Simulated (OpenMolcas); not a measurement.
# Ru⁵⁺ among point charges: CASSCF and CASPT2 levels and susceptibility, part 2 of 2

Aim: the splitting of the states of Ru⁵⁺ in the field of 6 point charges, its lowest levels with spin-orbit coupling and its magnetic susceptibility.

OpenMolcas 26.06; ANO-RCC-VTZP, DKH2, active space 3 electrons in 5 orbitals (4d), orbitals: per spin and parity. Surroundings: 6 point charges of -1.7 e arranged as a tetragonal octahedron (D4h), 2.16 Å from the ion, with the axial distance 2.441 Å.

### Step 6. CASPT2: IPEA 0.25, imaginary shift 0.1 (closed shells correlated: 4s 4p)

The input, a.inp:

```
>>> COPY JOB001 $Project.JobIph
&CASPT2
Multistate=10 1 2 3 4 5 6 7 8 9 10
NoMult
Frozen=8 6
IPEA=0.25
Imaginary=0.1
MaxIter=60
WThr=0.0 0.3 0.05
PrWF=0.5
NoMix
>>> COPY JOB002 $Project.JobIph
&CASPT2
Multistate=40 1 2 3 4 5 6 7 8 9 10 11 12 13 14 15 16 17 18 19 20 21 22
23 24 25 26 27 28 29 30 31 32 33 34 35 36 37 38 39 40
NoMult
Frozen=8 6
IPEA=0.25
Imaginary=0.1
MaxIter=60
WThr=0.0 0.3 0.05
PrWF=0.5
NoMix
```

Log:

```text
Orbital specifications:
      -----------------------

      Symmetry species                           1   2
                                                ag  au
      Frozen orbitals                            8   6
      Inactive orbitals                          1   3
      Active orbitals                            5   0
      Secondary orbitals                        22  23
      Deleted orbitals                           0   0
      Number of basis functions                 36  32
Type of calculation                        SS-CASPT2
      Fock operator                              state-specific
      IPEA shift                                 0.25
      Real shift                                 0.00
      Imaginary shift                            0.10
      The input orbitals will be transformed to quasi-canonical
Reference energy:       -4533.7828958323
      E2 (Non-variational):      -0.2962865562
      Shift correction:          -0.0000827195
      E2 (Variational):          -0.2963692757
      Total energy:           -4534.0792651080
      Residual norm:              0.0000007695
      Reference weight:           0.95547
      Contributions to the CASPT2 correlation energy
      Active & Virtual Only:         -0.0177520438
      One Inactive Excited:          -0.1371880657
      Two Inactive Excited:          -0.1413464467
Reference energy:       -4533.7716671380
      E2 (Non-variational):      -0.2976883033
      Shift correction:          -0.0000844760
      E2 (Variational):          -0.2977727792
      Total energy:           -4534.0694399172
      Residual norm:              0.0000000361
      Reference weight:           0.95498
      Contributions to the CASPT2 correlation energy
      Active & Virtual Only:         -0.0182056714
      One Inactive Excited:          -0.1379430598
      Two Inactive Excited:          -0.1415395720
::    CASPT2 Root  1     Total energy:  -4534.07926511
::    CASPT2 Root  2     Total energy:  -4534.06943992
::    CASPT2 Root  3     Total energy:  -4534.06943992
::    CASPT2 Root  4     Total energy:  -4534.06285185
::    CASPT2 Root  5     Total energy:  -4534.06046771
::    CASPT2 Root  6     Total energy:  -4534.05639026
::    CASPT2 Root  7     Total energy:  -4534.05639026
::    CASPT2 Root  8     Total energy:  -4534.01612573
::    CASPT2 Root  9     Total energy:  -4534.00363818
::    CASPT2 Root 10     Total energy:  -4534.00363819
Orbital specifications:
      -----------------------

      Symmetry species                           1   2
                                                ag  au
      Frozen orbitals                            8   6
      Inactive orbitals                          1   3
      Active orbitals                            5   0
      Secondary orbitals                        22  23
      Deleted orbitals                           0   0
      Number of basis functions                 36  32
Type of calculation                        SS-CASPT2
      Fock operator                              state-specific
      IPEA shift                                 0.25
      Real shift                                 0.00
      Imaginary shift                            0.10
      The input orbitals will be transformed to quasi-canonical
Reference energy:       -4533.7025780707
      E2 (Non-variational):      -0.3087642408
      Shift correction:          -0.0000955799
      E2 (Variational):          -0.3088598207
      Total energy:           -4534.0114378914
      Residual norm:              0.0000007301
      Reference weight:           0.95211
      Contributions to the CASPT2 correlation energy
      Active & Virtual Only:         -0.0242311058
      One Inactive Excited:          -0.1413231547
      Two Inactive Excited:          -0.1432099803
Reference energy:       -4533.7007935899
      E2 (Non-variational):      -0.3084821936
      Shift correction:          -0.0000945320
      E2 (Variational):          -0.3085767257
      Total energy:           -4534.0093703156
      Residual norm:              0.0000008139
      Reference weight:           0.95225
      Contributions to the CASPT2 correlation energy
      Active & Virtual Only:         -0.0243739032
      One Inactive Excited:          -0.1410198798
      Two Inactive Excited:          -0.1430884107
::    CASPT2 Root  1     Total energy:  -4534.01143789
::    CASPT2 Root  2     Total energy:  -4534.00937032
::    CASPT2 Root  3     Total energy:  -4534.00937032
::    CASPT2 Root  4     Total energy:  -4534.00875554
::    CASPT2 Root  5     Total energy:  -4534.00692081
::    CASPT2 Root  6     Total energy:  -4534.00454467
::    CASPT2 Root  7     Total energy:  -4534.00096247
::    CASPT2 Root  8     Total energy:  -4534.00096247
::    CASPT2 Root  9     Total energy:  -4534.00198086
::    CASPT2 Root 10     Total energy:  -4533.99385223
::    CASPT2 Root 11     Total energy:  -4533.99385223
::    CASPT2 Root 12     Total energy:  -4533.99023091
::    CASPT2 Root 13     Total energy:  -4533.99088299
::    CASPT2 Root 14     Total energy:  -4533.98567639
::    CASPT2 Root 15     Total energy:  -4533.98511368
::    CASPT2 Root 16     Total energy:  -4533.98511368
::    CASPT2 Root 17     Total energy:  -4533.98327571
::    CASPT2 Root 18     Total energy:  -4533.97686939
::    CASPT2 Root 19     Total energy:  -4533.97686939
::    CASPT2 Root 20     Total energy:  -4533.97714117
::    CASPT2 Root 21     Total energy:  -4533.97475254
::    CASPT2 Root 22     Total energy:  -4533.97475254
::    CASPT2 Root 23     Total energy:  -4533.97708959
::    CASPT2 Root 24     Total energy:  -4533.96497650
::    CASPT2 Root 25     Total energy:  -4533.96471789
::    CASPT2 Root 26     Total energy:  -4533.96036742
::    CASPT2 Root 27     Total energy:  -4533.96036742
::    CASPT2 Root 28     Total energy:  -4533.95208257
::    CASPT2 Root 29     Total energy:  -4533.92916806
::    CASPT2 Root 30     Total energy:  -4533.92838390
```

Time for this run: 4.4 s (1 thread, shared host).

SS-CASPT2: lowest energy less the reference's lowest, -0.2964 hartree; reference weights 0.947 to 0.955.

Spin-free states, with their symmetry labels:

```csv
state,degeneracy,E (cm-1),free-ion L (%)
4B1,1,0,F (100)
4E,2,2156,F (99)
4B2,1,3602,F (100)
4A2,1,4126,F (92)
4E,2,5020,F (100)
4A2,1,13857,P (92)
2A1,1,14886,G (84)
2E,2,15340,G (81)
2B1,1,15475,G (84)
2A2,1,15878,G (74)
2A1,1,16399,G (98)
4E,2,16598,P (99)
2B2,1,16962,G (92)
2E,2,17185,G (89)
2E,2,18746,H (59)
2B2,1,19398,H (75)
2A2,1,19541,H (87)
2B1,1,20540,H (62)
2E,2,20664,P (59)
2A2,1,21067,P (86)
2A1,1,22414,H (58)
2B2,1,22425,D (79)
2E,2,22473,H (77)
2E,2,22938,H (70)
```

With spin-orbit coupling:

```json
{"E (cm-1)": "0", "Degeneracy": "2", "Label": "E3/2", "2S+1": "4", "g": "0.65 1.87 1.87"}
{"E (cm-1)": "300", "Degeneracy": "2", "Label": "E1/2", "2S+1": "4", "g": "0.42 0.42 3.02"}
{"E (cm-1)": "2170", "Degeneracy": "2", "Label": "E3/2", "2S+1": "4", "g": "1.20 2.76 2.76"}
{"E (cm-1)": "2810", "Degeneracy": "2", "Label": "E1/2", "2S+1": "4", "g": "2.29 2.82 2.82"}
{"E (cm-1)": "3540", "Degeneracy": "2", "Label": "E3/2", "2S+1": "4", "g": "1.67 3.16 3.16"}
{"E (cm-1)": "3720", "Degeneracy": "2", "Label": "E3/2", "2S+1": "4", "g": "0.51 1.31 1.31"}
{"E (cm-1)": "4070", "Degeneracy": "2", "Label": "E1/2", "2S+1": "4", "g": "1.28 3.76 3.76"}
{"E (cm-1)": "4720", "Degeneracy": "2", "Label": "E1/2", "2S+1": "4", "g": "0.53 0.53 5.54"}
{"E (cm-1)": "5240", "Degeneracy": "2", "Label": "E3/2", "2S+1": "4", "g": "1.24 2.77 2.77"}
{"E (cm-1)": "5990", "Degeneracy": "2", "Label": "E1/2", "2S+1": "4", "g": "1.01 3.81 3.81"}
{"E (cm-1)": "6860", "Degeneracy": "2", "Label": "E3/2", "2S+1": "4", "g": "3.45 4.70 4.70"}
{"E (cm-1)": "7150", "Degeneracy": "2", "Label": "E1/2", "2S+1": "4", "g": "3.78 3.78 4.67"}
{"E (cm-1)": "7580", "Degeneracy": "2", "Label": "E3/2", "2S+1": "4", "g": "0.28 5.51 5.51"}
{"E (cm-1)": "7700", "Degeneracy": "2", "Label": "E1/2", "2S+1": "4", "g": "1.86 5.74 5.74"}
{"E (cm-1)": "14280", "Degeneracy": "2", "Label": "E3/2", "2S+1": "4", "g": "0.06 0.06 5.39"}
{"E (cm-1)": "14580", "Degeneracy": "2", "Label": "E1/2", "2S+1": "4", "g": "1.73 2.86 2.86"}
{"E (cm-1)": "15580", "Degeneracy": "2", "Label": "E1/2", "2S+1": "2", "g": "0.05 1.58 1.58"}
{"E (cm-1)": "15860", "Degeneracy": "2", "Label": "E3/2", "2S+1": "2", "g": "1.82 2.71 2.71"}
{"E (cm-1)": "16000", "Degeneracy": "2", "Label": "E1/2", "2S+1": "4", "g": "0.90 2.33 2.33"}
{"E (cm-1)": "16590", "Degeneracy": "2", "Label": "E1/2", "2S+1": "2", "g": "0.40 0.40 2.57"}
{"E (cm-1)": "16680", "Degeneracy": "2", "Label": "E3/2", "2S+1": "2", "g": "1.18 3.08 3.08"}
{"E (cm-1)": "17120", "Degeneracy": "2", "Label": "E1/2", "2S+1": "2", "g": "2.21 2.89 2.89"}
{"E (cm-1)": "17720", "Degeneracy": "2", "Label": "E3/2", "2S+1": "2", "g": "1.56 1.56 3.10"}
{"E (cm-1)": "17790", "Degeneracy": "2", "Label": "E1/2", "2S+1": "4", "g": "0.99 3.79 3.79"}
```

Powder χT (cm³ K/mol): 0.23 at 2 K, 0.24 at 5 K, 0.24 at 10 K, 0.24 at 20 K, 0.26 at 50 K, 0.29 at 100 K, 0.32 at 150 K, 0.35 at 200 K, 0.38 at 250 K, 0.40 at 300 K.

### Step 7. The methods side by side

A. CASSCF
B. SS-CASPT2, IPEA 0.25, imaginary shift 0.1 (closed shells correlated: 4s 4p)

```csv
method,ground state,first state of that spin (cm-1),first gap with spin-orbit (cm-1),χT at 300 K
A,4B1,4E 2464,240.4,0.47
B,4B1,4E 2156,296.5,0.40
```

### Step 8. What came out

What follows sums up all 2 parts.

| quantity | value |
| --- | --- |
| method | SS-CASPT2, IPEA 0.25, imaginary shift 0.1 (closed shells correlated: 4s 4p) |
| spin-free ground state | 4B1, 1-fold in its orbital part |
| first state of the same spin within the active space | 4E at 2160 cm⁻¹ |
| lowest level | 2-fold E3/2, g = 0.65, 1.87, 1.87 |
| next level | 296.5 cm⁻¹ |
| χT at 300 K | 0.40 cm³ K/mol |
| effective moment at 300 K | 1.79 μB |

Cost by method:

```csv
method,time of its own steps,time with the reference
A. CASSCF,7 s,7 s
"B. SS-CASPT2, IPEA 0.25, imaginary shift 0.1, +4s 4p",4.4 s,11 s
```

Times are of one thread on a shared host.

**Reading.** The spin-free ground state (4B1) comes to 100 % from free-ion F terms and keeps the highest spin of the shell. χT at 300 K is 0.40, against 1.88 cm³ K/mol for the spin alone, so spin-orbit coupling lowers it. The field of point charges can differ much from that of real complexes. This is an electrostatic model: the charges have no orbitals.

Timing: of two timed runs behind this, the shorter took 4.4 s of wall time and the longer 7 s, on one thread (processor not recorded).
